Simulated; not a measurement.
**GaNH (quartet): PBE, r2SCAN, PBE0, B3LYP, CAM-B3LYP, wB97X-V over vertical spin and charge gaps and displaced geometries, cc-pVDZ**

Aim: run GaNH (quartet) with these functionals over vertical spin and charge gaps and displaced geometries, and hold them against the top wave-function level at the same points.

The runs use an electronic-structure code, Gaussian basis; cc-pVDZ, all electrons in the functionals.

The runs, in order: PBE, r2SCAN, PBE0, B3LYP, CAM-B3LYP, wB97X-V, at charge 0, quartet; charge 0, doublet; charge 0, sextet; charge 1, triplet; charge 1, quintet; displaced geometry v1; displaced geometry v2 (not every functional at every point).

21 further runs of the same task are left out: 8 for a known fault of the program, 3 that didn't finish, 10 set aside as unsound or not needed.

### Step 1. What is computed

The geometry is a PBE0/def2-TZVP stationary point (not a proven minimum). No spin-orbit coupling is included. The filled d shell of Ga may be among the frozen orbitals whatever the setting's name suggests; the logs give the count.

3 atoms, charge 0, spin multiplicity 4.

Atoms are counted from 1 here; the program's logs count them from 0.

Bond lengths: N1–Ga2 2.059 Å, N1–H3 1.033 Å. Angles: Ga2–N1–H3 103.2°.

Geometry (Å):

```xyz
3
charge 0, multiplicity 4
N     0.0000   -0.1296    1.6861
Ga    0.0000    0.0136   -0.3675
H     0.0000    0.8574    1.9917
```

No dispersion term is added; wB97X-V holds VV10 nonlocal correlation. B3LYP takes the VWN-RPA correlation.

The geometry shown and the zero of energy belong to the point charge 0, quartet. The yardstick, UCCSDT(Q), and other wave-function levels (R restricted, U unrestricted, valence and pair active spaces) come from earlier runs.

### Step 2. PBE, charge 0, quartet

Input file in.yaml:

```yaml
crystal:
  periodic: [false, false, false]
  atoms:
    - {symbol: N, position_ang: [0.000000, -0.129588, 1.686081]}
    - {symbol: Ga, position_ang: [0.000000, 0.013637, -0.367511]}
    - {symbol: H, position_ang: [0.000000, 0.857448, 1.991733]}
basis:
  gaussian: {orbitals: cc-pVDZ}
magnetization: {spin_polarized: true, initial_magnetization: 3}
hamiltonian: {xc: {name: PBE}}
output: {orbitals: {seedname: orbitals}}
```

Launch:

```sh
dft run in.yaml --threads 1 --pin off --events-out ev --progress --plain --max-ram 2393MiB
```

What it wrote, cut to the lines that bear on the results:

```text
Functional definition: PBE
  name "PBE"
  cite "Perdew, Burke & Ernzerhof, Phys. Rev. Lett. 77, 3865 (1996) doi:10.1103/PhysRevLett.77.3865"
  parent pbe
[...]
504 factors; integrals over basis functions are off by at most 1.4e-3 eV
[...]
mean field -53869.13031031 eV, -1979.6540250960 hartree, gradient 9.7e-6 eV, S^2 3.756462; 7 other end points of the search recorded, 0 dependent functions left out
reference -53869.13034200 eV, -1979.6540262604 hartree; 21, 18 occupied and 25, 28 virtual orbitals, 504 factors
Total energy: -53869.13034200 eV, -1979.6540262604 hartree
```

It took 3.6 s on 1 thread of Arm Neoverse V2, shared host.

From the report: ⟨S²⟩ of the determinant 3.756 (pure quartet: 3.75).

### Step 3. PBE, charge 0, doublet

Edit in.yaml of step 2 so:

```diff
@@ -8,3 +8,3 @@
   gaussian: {orbitals: cc-pVDZ}
-magnetization: {spin_polarized: true, initial_magnetization: 3}
+magnetization: {spin_polarized: true, initial_magnetization: 1}
 hamiltonian: {xc: {name: PBE}}
```

Same command.

What it wrote, cut to the lines that bear on the results:

```text
Functional definition: PBE
  name "PBE"
  cite "Perdew, Burke & Ernzerhof, Phys. Rev. Lett. 77, 3865 (1996) doi:10.1103/PhysRevLett.77.3865"
  parent pbe
[...]
504 factors; integrals over basis functions are off by at most 1.4e-3 eV
[...]
mean field -53871.57530572 eV, -1979.7438770200 hartree, gradient 6.9e-6 eV, S^2 0.754408; 4 other end points of the search recorded, 0 dependent functions left out
reference -53871.57533505 eV, -1979.7438780977 hartree; 20, 19 occupied and 26, 27 virtual orbitals, 504 factors
Total energy: -53871.57533505 eV, -1979.7438780977 hartree
```

Wall time 3.1 s (1 thread of Arm Neoverse V2, shared host).

From the report: ⟨S²⟩ of the determinant 0.754 (pure doublet: 0.75).

From charge 0, quartet: -2.445 eV.

### Step 4. PBE, charge 0, sextet

Edit in.yaml of step 3 so:

```diff
@@ -8,3 +8,3 @@
   gaussian: {orbitals: cc-pVDZ}
-magnetization: {spin_polarized: true, initial_magnetization: 1}
+magnetization: {spin_polarized: true, initial_magnetization: 5}
 hamiltonian: {xc: {name: PBE}}
```

Launched as before.

What it wrote, cut to the lines that bear on the results:

```text
Functional definition: PBE
  name "PBE"
  cite "Perdew, Burke & Ernzerhof, Phys. Rev. Lett. 77, 3865 (1996) doi:10.1103/PhysRevLett.77.3865"
  parent pbe
[...]
504 factors; integrals over basis functions are off by at most 1.4e-3 eV
[...]
mean field -53863.85406147 eV, -1979.4601265275 hartree, gradient 1.9e-5 eV, S^2 8.755130; 3 other end points of the search recorded, 0 dependent functions left out
reference -53863.85409270 eV, -1979.4601276750 hartree; 22, 17 occupied and 24, 29 virtual orbitals, 504 factors
Total energy: -53863.85409270 eV, -1979.4601276750 hartree
```

Run time: 1.8 s. Hardware: 1 thread of Arm Neoverse V2, shared host.

From the report: ⟨S²⟩ of the determinant 8.755 (pure sextet: 8.75).

From charge 0, quartet: +5.276 eV.

### Step 5. PBE, charge 1, triplet

Edit in.yaml of step 4 so:

```diff
@@ -8,3 +8,4 @@
   gaussian: {orbitals: cc-pVDZ}
-magnetization: {spin_polarized: true, initial_magnetization: 5}
+total_charge: 1
+magnetization: {spin_polarized: true, initial_magnetization: 2}
 hamiltonian: {xc: {name: PBE}}
```

Same command.

What it wrote, cut to the lines that bear on the results:

```text
Functional definition: PBE
  name "PBE"
  cite "Perdew, Burke & Ernzerhof, Phys. Rev. Lett. 77, 3865 (1996) doi:10.1103/PhysRevLett.77.3865"
  parent pbe
[...]
504 factors; integrals over basis functions are off by at most 1.4e-3 eV
[...]
mean field -53863.43160769 eV, -1979.4446016374 hartree, gradient 1.3e-5 eV, S^2 2.009079; 0 other end points of the search recorded, 0 dependent functions left out
reference -53863.43163797 eV, -1979.4446027500 hartree; 20, 18 occupied and 26, 28 virtual orbitals, 504 factors
Total energy: -53863.43163797 eV, -1979.4446027500 hartree
```

Wall time 1.1 s (1 thread of Arm Neoverse V2, shared host).

From the report: ⟨S²⟩ of the determinant 2.009 (pure triplet: 2.00).

From charge 0, quartet: +5.699 eV.

### Step 6. PBE, charge 1, quintet

Edit in.yaml of step 5 so:

```diff
@@ -9,3 +9,3 @@
 total_charge: 1
-magnetization: {spin_polarized: true, initial_magnetization: 2}
+magnetization: {spin_polarized: true, initial_magnetization: 4}
 hamiltonian: {xc: {name: PBE}}
```

Same command.

What it wrote, cut to the lines that bear on the results:

```text
Functional definition: PBE
  name "PBE"
  cite "Perdew, Burke & Ernzerhof, Phys. Rev. Lett. 77, 3865 (1996) doi:10.1103/PhysRevLett.77.3865"
  parent pbe
[...]
504 factors; integrals over basis functions are off by at most 1.4e-3 eV
[...]
mean field -53857.84602961 eV, -1979.2393354291 hartree, gradient 3.7e-6 eV, S^2 6.004841; 4 other end points of the search recorded, 0 dependent functions left out
reference -53857.84606375 eV, -1979.2393366834 hartree; 21, 17 occupied and 25, 29 virtual orbitals, 504 factors
Total energy: -53857.84606375 eV, -1979.2393366834 hartree
```

It took 2.3 s on 1 thread of Arm Neoverse V2, shared host.

From the report: ⟨S²⟩ of the determinant 6.005 (pure quintet: 6.00).

From charge 0, quartet: +11.284 eV.

### Step 7. PBE, displaced geometry v1

Input file in.yaml:

```yaml
crystal:
  periodic: [false, false, false]
  atoms:
    - {symbol: N, position_ang: [0.000125, -0.116819, 1.695897]}
    - {symbol: Ga, position_ang: [-0.000708, 0.010264, -0.368848]}
    - {symbol: H, position_ang: [0.047256, 0.913385, 1.947783]}
basis:
  gaussian: {orbitals: cc-pVDZ}
magnetization: {spin_polarized: true, initial_magnetization: 3}
hamiltonian: {xc: {name: PBE}}
output: {orbitals: {seedname: orbitals}}
```

The command is unchanged.

What it wrote, cut to the lines that bear on the results:

```text
Functional definition: PBE
  name "PBE"
  cite "Perdew, Burke & Ernzerhof, Phys. Rev. Lett. 77, 3865 (1996) doi:10.1103/PhysRevLett.77.3865"
  parent pbe
[...]
506 factors; integrals over basis functions are off by at most 6.0e-4 eV
[...]
mean field -53869.13897146 eV, -1979.6543433873 hartree, gradient 9.1e-6 eV, S^2 3.756728; 7 other end points of the search recorded, 0 dependent functions left out
reference -53869.13900326 eV, -1979.6543445561 hartree; 21, 18 occupied and 25, 28 virtual orbitals, 506 factors
Total energy: -53869.13900326 eV, -1979.6543445561 hartree
```

It took 3.3 s on 1 thread of Arm Neoverse V2, shared host.

From the report: ⟨S²⟩ of the determinant 3.757 (pure quartet: 3.75).

From charge 0, quartet: -0.009 eV.

### Step 8. PBE, displaced geometry v2

Input file in.yaml:

```yaml
crystal:
  periodic: [false, false, false]
  atoms:
    - {symbol: N, position_ang: [0.136710, -0.136192, 1.676501]}
    - {symbol: Ga, position_ang: [-0.028164, 0.015407, -0.365497]}
    - {symbol: H, position_ang: [0.048456, 0.826794, 1.985566]}
basis:
  gaussian: {orbitals: cc-pVDZ}
magnetization: {spin_polarized: true, initial_magnetization: 3}
hamiltonian: {xc: {name: PBE}}
output: {orbitals: {seedname: orbitals}}
```

Launched as before.

What it wrote, cut to the lines that bear on the results:

```text
Functional definition: PBE
  name "PBE"
  cite "Perdew, Burke & Ernzerhof, Phys. Rev. Lett. 77, 3865 (1996) doi:10.1103/PhysRevLett.77.3865"
  parent pbe
[...]
504 factors; integrals over basis functions are off by at most 1.3e-3 eV
[...]
mean field -53869.10724633 eV, -1979.6531775101 hartree, gradient 4.7e-6 eV, S^2 3.756345; 7 other end points of the search recorded, 0 dependent functions left out
reference -53869.10727795 eV, -1979.6531786724 hartree; 21, 18 occupied and 25, 28 virtual orbitals, 504 factors
Total energy: -53869.10727795 eV, -1979.6531786724 hartree
```

Wall time 3.8 s (1 thread of Arm Neoverse V2, shared host).

From the report: ⟨S²⟩ of the determinant 3.756 (pure quartet: 3.75).

From charge 0, quartet: +0.023 eV.

### Step 9. r2SCAN, charge 0, quartet

Input file in.yaml:

```yaml
crystal:
  periodic: [false, false, false]
  atoms:
    - {symbol: N, position_ang: [0.000000, -0.129588, 1.686081]}
    - {symbol: Ga, position_ang: [0.000000, 0.013637, -0.367511]}
    - {symbol: H, position_ang: [0.000000, 0.857448, 1.991733]}
basis:
  gaussian: {orbitals: cc-pVDZ}
magnetization: {spin_polarized: true, initial_magnetization: 3}
hamiltonian: {xc: {name: r2SCAN}}
output: {forces: true}
```

The command is unchanged.

What it wrote:

```text
Functional definition: r2SCAN
  name "r2SCAN"
  cite "Furness, Kaplan, Ning, Perdew & Sun, J. Phys. Chem. Lett. 11, 8208 (2020) doi:10.1021/acs.jpclett.0c02405"
  cite "Furness, Kaplan, Ning, Perdew & Sun, J. Phys. Chem. Lett. 11, 9248 (2020) doi:10.1021/acs.jpclett.0c03077"
  parent r2scan
  parameter k0 = 0.174
  parameter k1 = 0.065
  parameter a1 = 4.9479
  exchange = r2scan_x(k0 = k0, k1 = k1, a1 = a1)
  correlation = r2scan_c
504 factors; integrals over basis functions are off by at most 1.4e-3 eV
mean field evaluation 1: about -53874.8521 eV, gradient 2.4e1 eV
mean field evaluation 2: about -53851.3451 eV, gradient 6.1e1 eV
mean field evaluation 4: about -53877.5901 eV, gradient 4.0e0 eV
mean field evaluation 8: about -53877.7214 eV, gradient 3.6e-2 eV
mean field evaluation 16: about -53877.7214 eV, gradient 1.5e-5 eV
mean field evaluation 32: about -53877.6656 eV, gradient 2.3e-1 eV
mean field -53877.72138569 eV, -1979.9697412930 hartree, gradient 3.7e-8 eV, S^2 3.764846; 4 other end points of the search recorded, 0 dependent functions left out
the calculation of the forces begins
reference -53877.72139763 eV, -1979.9697417317 hartree; 21, 18 occupied and 25, 28 virtual orbitals, 504 factors
Total energy: -53877.72139763 eV, -1979.9697417317 hartree
Atom 0 at     0.000000    -0.129588     1.686081 Å, force     0.000000    -0.443707    -0.086714 eV/Å
Atom 1 at     0.000000     0.013637    -0.367511 Å, force     0.000000    -0.002051    -0.065024 eV/Å
Atom 2 at     0.000000     0.857448     1.991733 Å, force    -0.000000     0.445758     0.151739 eV/Å
Dipole moment:     0.000000     0.212681     0.110330 e Å
```

Run time: 12 s. Hardware: 1 thread of Arm Neoverse V2, shared host.

From the report: ⟨S²⟩ of the determinant 3.765 (pure quartet: 3.75).

### Step 10. r2SCAN, charge 0, doublet

Edit in.yaml of step 9 so:

```diff
@@ -8,4 +8,3 @@
   gaussian: {orbitals: cc-pVDZ}
-magnetization: {spin_polarized: true, initial_magnetization: 3}
+magnetization: {spin_polarized: true, initial_magnetization: 1}
 hamiltonian: {xc: {name: r2SCAN}}
-output: {forces: true}
```

The command is unchanged.

What it wrote, cut to the lines that bear on the results:

```text
Functional definition: r2SCAN
  name "r2SCAN"
  cite "Furness, Kaplan, Ning, Perdew & Sun, J. Phys. Chem. Lett. 11, 8208 (2020) doi:10.1021/acs.jpclett.0c02405"
  cite "Furness, Kaplan, Ning, Perdew & Sun, J. Phys. Chem. Lett. 11, 9248 (2020) doi:10.1021/acs.jpclett.0c03077"
  parent r2scan
[...]
504 factors; integrals over basis functions are off by at most 1.4e-3 eV
[...]
mean field -53880.03583781 eV, -1980.0547958394 hartree, gradient 3.0e-6 eV, S^2 0.757343; 4 other end points of the search recorded, 0 dependent functions left out
reference -53880.03584916 eV, -1980.0547962567 hartree; 20, 19 occupied and 26, 27 virtual orbitals, 504 factors
Total energy: -53880.03584916 eV, -1980.0547962567 hartree
```

It took 9 s on 1 thread of Arm Neoverse V2, shared host.

From the report: ⟨S²⟩ of the determinant 0.757 (pure doublet: 0.75).

From charge 0, quartet: -2.314 eV.

### Step 11. r2SCAN, charge 0, sextet

Edit in.yaml of step 10 so:

```diff
@@ -8,3 +8,3 @@
   gaussian: {orbitals: cc-pVDZ}
-magnetization: {spin_polarized: true, initial_magnetization: 1}
+magnetization: {spin_polarized: true, initial_magnetization: 5}
 hamiltonian: {xc: {name: r2SCAN}}
```

Launched as before.

What it wrote, cut to the lines that bear on the results:

```text
Functional definition: r2SCAN
  name "r2SCAN"
  cite "Furness, Kaplan, Ning, Perdew & Sun, J. Phys. Chem. Lett. 11, 8208 (2020) doi:10.1021/acs.jpclett.0c02405"
  cite "Furness, Kaplan, Ning, Perdew & Sun, J. Phys. Chem. Lett. 11, 9248 (2020) doi:10.1021/acs.jpclett.0c03077"
  parent r2scan
[...]
504 factors; integrals over basis functions are off by at most 1.4e-3 eV
[...]
mean field -53872.96374513 eV, -1979.7949012273 hartree, gradient 3.8e-5 eV, S^2 8.759991; 0 other end points of the search recorded, 0 dependent functions left out
reference -53872.96375670 eV, -1979.7949016524 hartree; 22, 17 occupied and 24, 29 virtual orbitals, 504 factors
Total energy: -53872.96375670 eV, -1979.7949016524 hartree
```

Wall time 2.8 s (1 thread of Arm Neoverse V2, shared host).

From the report: ⟨S²⟩ of the determinant 8.760 (pure sextet: 8.75).

From charge 0, quartet: +4.758 eV.

### Step 12. r2SCAN, charge 1, triplet

Edit in.yaml of step 11 so:

```diff
@@ -8,3 +8,5 @@
   gaussian: {orbitals: cc-pVDZ}
-magnetization: {spin_polarized: true, initial_magnetization: 5}
+total_charge: 1
+magnetization: {spin_polarized: true, initial_magnetization: 2}
 hamiltonian: {xc: {name: r2SCAN}}
+output: {forces: true}
```

Launched as before.

What it wrote:

```text
Functional definition: r2SCAN
  name "r2SCAN"
  cite "Furness, Kaplan, Ning, Perdew & Sun, J. Phys. Chem. Lett. 11, 8208 (2020) doi:10.1021/acs.jpclett.0c02405"
  cite "Furness, Kaplan, Ning, Perdew & Sun, J. Phys. Chem. Lett. 11, 9248 (2020) doi:10.1021/acs.jpclett.0c03077"
  parent r2scan
  parameter k0 = 0.174
  parameter k1 = 0.065
  parameter a1 = 4.9479
  exchange = r2scan_x(k0 = k0, k1 = k1, a1 = a1)
  correlation = r2scan_c
504 factors; integrals over basis functions are off by at most 1.4e-3 eV
mean field evaluation 1: about -53854.0385 eV, gradient 5.5e1 eV
mean field evaluation 2: about -53730.2241 eV, gradient 1.0e2 eV
mean field evaluation 4: about -53870.5627 eV, gradient 1.3e1 eV
mean field evaluation 8: about -53871.8779 eV, gradient 2.6e-1 eV
mean field evaluation 16: about -53871.8732 eV, gradient 2.2e-4 eV
mean field -53871.87323283 eV, -1979.7548256393 hartree, gradient 4.4e-5 eV, S^2 2.023094; 0 other end points of the search recorded, 0 dependent functions left out
the calculation of the forces begins
reference -53871.87324415 eV, -1979.7548260553 hartree; 20, 18 occupied and 26, 28 virtual orbitals, 504 factors
Total energy: -53871.87324415 eV, -1979.7548260553 hartree
Atom 0 at     0.000000    -0.129588     1.686081 Å, force    -0.000000    -0.430657    -0.445424 eV/Å
Atom 1 at     0.000000     0.013637    -0.367511 Å, force    -0.000000    -0.190231    -0.166843 eV/Å
Atom 2 at     0.000000     0.857448     1.991733 Å, force     0.000000     0.620888     0.612267 eV/Å
Dipole moment:     0.000000     0.240479     0.014579 e Å
```

Run time: 3.2 s. Hardware: 1 thread of Arm Neoverse V2, shared host.

From the report: ⟨S²⟩ of the determinant 2.023 (pure triplet: 2.00).

From charge 0, quartet: +5.848 eV.

### Step 13. r2SCAN, charge 1, quintet

Edit in.yaml of step 12 so:

```diff
@@ -9,3 +9,3 @@
 total_charge: 1
-magnetization: {spin_polarized: true, initial_magnetization: 2}
+magnetization: {spin_polarized: true, initial_magnetization: 4}
 hamiltonian: {xc: {name: r2SCAN}}
```

Launched as before.

What it wrote:

```text
Functional definition: r2SCAN
  name "r2SCAN"
  cite "Furness, Kaplan, Ning, Perdew & Sun, J. Phys. Chem. Lett. 11, 8208 (2020) doi:10.1021/acs.jpclett.0c02405"
  cite "Furness, Kaplan, Ning, Perdew & Sun, J. Phys. Chem. Lett. 11, 9248 (2020) doi:10.1021/acs.jpclett.0c03077"
  parent r2scan
  parameter k0 = 0.174
  parameter k1 = 0.065
  parameter a1 = 4.9479
  exchange = r2scan_x(k0 = k0, k1 = k1, a1 = a1)
  correlation = r2scan_c
504 factors; integrals over basis functions are off by at most 1.4e-3 eV
mean field evaluation 1: about -53859.7855 eV, gradient 3.4e1 eV
mean field evaluation 2: about -53826.8328 eV, gradient 7.0e1 eV
mean field evaluation 4: about -53866.7620 eV, gradient 1.4e0 eV
mean field evaluation 8: about -53866.7677 eV, gradient 4.5e-2 eV
mean field evaluation 16: about -53866.7678 eV, gradient 3.1e-5 eV
mean field evaluation 32: about -53866.6597 eV, gradient 2.1e-1 eV
mean field -53866.76776465 eV, -1979.5672031442 hartree, gradient 2.5e-6 eV, S^2 6.009553; 4 other end points of the search recorded, 0 dependent functions left out
the calculation of the forces begins
reference -53866.76777723 eV, -1979.5672036065 hartree; 21, 17 occupied and 25, 29 virtual orbitals, 504 factors
Total energy: -53866.76777723 eV, -1979.5672036065 hartree
Atom 0 at     0.000000    -0.129588     1.686081 Å, force    -0.000000     0.897666    -0.734135 eV/Å
Atom 1 at     0.000000     0.013637    -0.367511 Å, force    -0.000000    -0.838109    -1.159398 eV/Å
Atom 2 at     0.000000     0.857448     1.991733 Å, force    -0.000000    -0.059557     1.893532 eV/Å
Dipole moment:     0.000000     0.242958     0.551536 e Å
```

Wall time 8.5 s (1 thread of Arm Neoverse V2, shared host).

From the report: ⟨S²⟩ of the determinant 6.010 (pure quintet: 6.00).

From charge 0, quartet: +10.954 eV.

### Step 14. r2SCAN, displaced geometry v1

Input file in.yaml:

```yaml
crystal:
  periodic: [false, false, false]
  atoms:
    - {symbol: N, position_ang: [0.000125, -0.116819, 1.695897]}
    - {symbol: Ga, position_ang: [-0.000708, 0.010264, -0.368848]}
    - {symbol: H, position_ang: [0.047256, 0.913385, 1.947783]}
basis:
  gaussian: {orbitals: cc-pVDZ}
magnetization: {spin_polarized: true, initial_magnetization: 3}
hamiltonian: {xc: {name: r2SCAN}}
```

Same command.

What it wrote, cut to the lines that bear on the results:

```text
Functional definition: r2SCAN
  name "r2SCAN"
  cite "Furness, Kaplan, Ning, Perdew & Sun, J. Phys. Chem. Lett. 11, 8208 (2020) doi:10.1021/acs.jpclett.0c02405"
  cite "Furness, Kaplan, Ning, Perdew & Sun, J. Phys. Chem. Lett. 11, 9248 (2020) doi:10.1021/acs.jpclett.0c03077"
  parent r2scan
[...]
506 factors; integrals over basis functions are off by at most 6.0e-4 eV
[...]
mean field -53877.71706147 eV, -1979.9695823806 hartree, gradient 6.1e-6 eV, S^2 3.765405; 4 other end points of the search recorded, 0 dependent functions left out
reference -53877.71707340 eV, -1979.9695828192 hartree; 21, 18 occupied and 25, 28 virtual orbitals, 506 factors
Total energy: -53877.71707340 eV, -1979.9695828192 hartree
```

Wall time 8.5 s (1 thread of Arm Neoverse V2, shared host).

From the report: ⟨S²⟩ of the determinant 3.765 (pure quartet: 3.75).

From charge 0, quartet: +0.004 eV.

### Step 15. r2SCAN, displaced geometry v2

Input file in.yaml:

```yaml
crystal:
  periodic: [false, false, false]
  atoms:
    - {symbol: N, position_ang: [0.136710, -0.136192, 1.676501]}
    - {symbol: Ga, position_ang: [-0.028164, 0.015407, -0.365497]}
    - {symbol: H, position_ang: [0.048456, 0.826794, 1.985566]}
basis:
  gaussian: {orbitals: cc-pVDZ}
magnetization: {spin_polarized: true, initial_magnetization: 3}
hamiltonian: {xc: {name: r2SCAN}}
```

Same command.

What it wrote, cut to the lines that bear on the results:

```text
Functional definition: r2SCAN
  name "r2SCAN"
  cite "Furness, Kaplan, Ning, Perdew & Sun, J. Phys. Chem. Lett. 11, 8208 (2020) doi:10.1021/acs.jpclett.0c02405"
  cite "Furness, Kaplan, Ning, Perdew & Sun, J. Phys. Chem. Lett. 11, 9248 (2020) doi:10.1021/acs.jpclett.0c03077"
  parent r2scan
[...]
504 factors; integrals over basis functions are off by at most 1.3e-3 eV
[...]
mean field -53877.70564446 eV, -1979.9691628134 hartree, gradient 8.6e-6 eV, S^2 3.764602; 4 other end points of the search recorded, 0 dependent functions left out
reference -53877.70565639 eV, -1979.9691632519 hartree; 21, 18 occupied and 25, 28 virtual orbitals, 504 factors
Total energy: -53877.70565639 eV, -1979.9691632519 hartree
```

Wall time 9 s (1 thread of Arm Neoverse V2, shared host).

From the report: ⟨S²⟩ of the determinant 3.765 (pure quartet: 3.75).

From charge 0, quartet: +0.016 eV.

(Part 1 of 3 ends here.)
